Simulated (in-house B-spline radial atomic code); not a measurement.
**Pa⁸⁰⁺: ionisation energy by several methods**

Wanted: one ionisation energy, Pa⁸⁰⁺ to configuration [He] 2s2 2p6, up the ladder of functionals.

The numbers are computed with in-house B-spline radial atomic code version 1 (non-relativistic, several functionals, spin-polarised, exact exchange averaged over the configuration; spherical all-electron atom at the radial basis limit), except any that are marked as measured or tabulated.

## Step 1: Starting point

* element: protactinium (Z = 91)
* charge: +80
* electrons: 11
* configuration: [Ne] 3s1
* nucleus: point

Outer shells as boxes (Hund's rule):

[Ne] 3s1
```
[Ne] core
3s [↑ ]
```

Where spins are not typed, each open shell is filled with up spins first.

## Step 2: BHandHLYP

Settings of the run:

```ini
Z = 91
electrons = 11.0
configuration = [Ne] 3s1
hamiltonian = nr
method = bhandhlyp
spin_polarised = True
exact_exchange = averaged over the configuration
```

Command:

```console
python run_scf.py task.json out
```

task.json lists these runs, among others, and the program works through them in turn.

From the run's result record (rounded, not every field):

```text
{
  "status": "converged",
  "scf [iteration, energy, orbital gradient]": [
    [1, -16135.4393687, 10.7],
    [2, -16163.8097113, 0.361],
    [3, -16163.8312349, 0.175],
    [4, -16163.8362831, 0.0845],
    [5, -16163.8378272, 0.00272],
    [6, -16163.8378288, 1.36e-06],
    [7, -16163.8378288, 1.01e-08]
  ],
  "energy [hartree]": {"total": -16163.8378288, "kinetic": 16163.28612, "nuclear": -33166.996478, "coulomb": 998.791671506, "exact_exchange": -79.2590809641, "xc": -79.660061251},
  "orbitals [hartree, bohr; first row names the columns]": [
    ["name", "occ", "eps", "<r>", "<r^2>", "<1/r>", "r_max", "density_at_nucleus", "spin_orbit_zeta"],
    ["1s up", 1.0, -3906.0726, 0.016606, 0.00036829, 90.49, 0.011032, 237210.0, "-"],
    ["1s down", 1.0, -3905.7548, 0.016607, 0.00036833, 90.484, 0.011033, 237180.0, "-"],
    ["2s up", 1.0, -897.15933, 0.068465, 0.0054766, 21.804, 0.059211, 27494.0, "-"],
    ["2s down", 1.0, -896.74561, 0.068485, 0.0054794, 21.794, 0.059232, 27466.0, "-"],
    ["2p up", 3.0, -879.89081, 0.057729, 0.0040151, 21.757, 0.045815, "-", 66.376],
    ["2p down", 3.0, -879.67211, 0.057727, 0.0040145, 21.757, 0.045816, "-", 66.379],
    ["3s up", 1.0, -383.08468, 0.15855, 0.02853, 9.3597, 0.15232, 7577.0, "-"]
  ],
  "sum_r [bohr^k]": {"-1": 364.4725, "1": 0.6750842, "2": 0.06431203},
  "density_at_nucleus [bohr^-3]": 536933.1,
  "spin_density_at_nucleus [bohr^-3]": 7637.47,
  "mass_velocity [hartree]": -5603.869,
  "darwin [hartree]": 4087.07,
  "radius_at_0.001 [bohr]": 0.434,
  "radius_enclosing_fraction [bohr]": {"0.5": 0.05253, "0.9": 0.1168, "0.99": 0.2253},
  "slater [hartree]": {
    "F0(2p up,2p up)": 15.746,
    "F2(2p up,2p up)": 7.5794,
    "F0(2p up,2p down)": 15.746,
    "F2(2p up,2p down)": 7.5796,
    "F0(2p up,3s up)": 7.3908,
    "G1(2p up,3s up)": 0.78787,
    "F0(2p down,2p down)": 15.746,
    "F2(2p down,2p down)": 7.5797,
    "F0(2p down,3s up)": 7.3908,
    "F0(3s up,3s up)": 5.6546
  },
  "ionisation_energy [hartree]": 384.250192
}
```

Wall time 0.11 s (1 thread, shared host).

The run also solves the next ion with the same method; the record keeps the difference, ionisation_energy. radius_at_0.001 is where the density falls to 0.001 electrons per bohr³.

Radial density 4πr²n(r) and radial functions P(r) = rR(r):

```csv
r (bohr),4πr²n,2p down,3s up
0.000985,5.472,0.0139,0.2776
0.00137,9.869,0.0264,0.3723
0.00192,17.54,0.0505,0.4952
0.00268,29.76,0.0951,0.6421
0.00374,47.80,0.1765,0.8062
0.00522,71.24,0.3216,0.9646
0.00728,95.69,0.5700,1.0693
0.0102,112.3,0.9811,1.0392
0.0142,112.0,1.5893,0.7691
0.0198,99.74,2.4070,0.1686
0.0276,99.36,3.3098,-0.7205
0.0386,123.3,3.9897,-1.5718
0.0538,131.7,3.9921,-1.6893
0.0751,84.90,3.0941,-0.4773
0.105,29.23,1.6748,1.6508
0.146,11.61,0.5629,2.9145
0.204,4.941,0.0936,2.2030
0.285,0.5767,0.0059,0.7592
0.398,0.009991,0.0001,0.1000
0.555,1.376e-05,0.0000,0.0037
```

Clear maxima of the radial density (full grid of the record): 0.012, 0.045 bohr.

X-ray form factor of the spherical density:

```csv
sinθ/λ (1/Å),f (electrons)
0,11.000
0.1,10.995
0.2,10.981
0.3,10.958
0.4,10.925
0.6,10.832
0.8,10.706
1,10.549
1.4,10.154
1.8,9.679
2.5,8.742
4,6.728
6,4.496
```

## Step 3: r2SCAN0

The settings differ from step 2 so:

```diff
@@ -4,3 +4,3 @@
 hamiltonian = nr
-method = bhandhlyp
+method = r2scan0
 spin_polarised = True
```

Main fields:

```text
{
  "status": "converged",
  "scf [iteration, energy, orbital gradient]": [
    [1, -16163.7627991, 0.339],
    [2, -16163.7655876, 0.00252],
    [3, -16163.7655877, 0.00128],
    [4, -16163.7655878, 0.000646],
    [5, -16163.7655878, 8.47e-06],
    [6, -16163.7655878, 1.54e-07]
  ],
  "energy [hartree]": {"total": -16163.7655878, "kinetic": 16163.2903541, "nuclear": -33166.9960962, "coulomb": 998.789932352, "exact_exchange": -39.630169242, "xc": -119.219608838},
  "orbitals [hartree, bohr; first row names the columns]": [
    ["name", "occ", "eps", "<r>"],
    ["1s up", 1.0, -3902.3456, 0.016607],
    ["1s down", 1.0, -3902.1051, 0.016608],
    ["2s up", 1.0, -895.76183, 0.068466],
    ["2s down", 1.0, -895.4964, 0.068477],
    ["2p up", 3.0, -878.66868, 0.057726],
    ["2p down", 3.0, -878.46778, 0.057724],
    ["3s up", 1.0, -382.56868, 0.15861]
  ],
  "sum_r [bohr^k]": {"-1": 364.4725, "1": 0.6751182, "2": 0.06432605},
  "ionisation_energy [hartree]": 383.990279
}
```

Wall time 0.11 s (1 thread, shared host).

Meta-GGA runs start from a PBE run whose iterations are not counted.

## Step 4: ωB97X

The settings differ from step 3 so:

```diff
@@ -4,3 +4,3 @@
 hamiltonian = nr
-method = r2scan0
+method = wb97x
 spin_polarised = True
```

Main fields:

```text
{
  "status": "converged",
  "scf [iteration, energy, orbital gradient]": [
    [1, -16136.3431381, 10.7],
    [2, -16164.7225975, 0.429],
    [3, -16164.7525055, 0.206],
    [4, -16164.7594367, 0.0992],
    [5, -16164.7615228, 0.00378],
    [6, -16164.7615258, 8.99e-06],
    [7, -16164.7615258, 1.75e-07]
  ],
  "energy [hartree]": {"total": -16164.7615258, "kinetic": 16164.3605748, "nuclear": -33168.1340191, "coulomb": 998.865862118, "exact_exchange": -26.568182881, "xc": -133.285760663},
  "orbitals [hartree, bohr; first row names the columns]": [
    ["name", "occ", "eps", "<r>"],
    ["1s up", 1.0, -3897.8224, 0.016606],
    ["1s down", 1.0, -3897.6128, 0.016607],
    ["2s up", 1.0, -894.17853, 0.068504],
    ["2s down", 1.0, -893.99086, 0.068478],
    ["2p up", 3.0, -877.44787, 0.057731],
    ["2p down", 3.0, -877.32054, 0.057714],
    ["3s up", 1.0, -382.58019, 0.1584]
  ],
  "sum_r [bohr^k]": {"-1": 364.485, "1": 0.6749295, "2": 0.06425666},
  "ionisation_energy [hartree]": 383.775245
}
```

It took 0.21 s on 1 thread, shared host.

## Step 5: The ladder

| method | rung | total energy (hartree) | ΔSCF (eV) | −ε highest (eV) | ΔSCF less tabulated (eV) |
| --- | --- | --- | --- | --- | --- |
| BHandHLYP | global hybrid | -16163.8378 | 10456.0 | 10424.3 (3s up) | -1384.0 |
| r2SCAN0 | global hybrid | -16163.7656 | 10448.9 | 10410.2 (3s up) | -1391.1 |
| ωB97X | range-separated hybrid | -16164.7615 | 10443.1 | 10410.5 (3s up) | -1396.9 |

**Reading.** The tabulated ionisation energy is 11840 ± 150 eV (tabulated theoretical; NIST Atomic Spectra Database). BHandHLYP comes nearest (-1384.0 eV) and ωB97X is farthest (-1396.9 eV, 12 %). All methods miss on the same side by much the same amount, which points to something that they share. These runs lack relativity altogether, which can outweigh the gaps between the methods, so the nearest may be so by luck. These runs leave out relativity, which matters at this nuclear charge.

What each method cost (CPU seconds, one thread, shared host; runs marked * also made radial tables):

| method | CPU time | miss (eV) |
| --- | --- | --- |
| BHandHLYP* | 0.11 s | -1384.0 |
| r2SCAN0 | 0.11 s | -1391.1 |
| ωB97X | 0.21 s | -1396.9 |
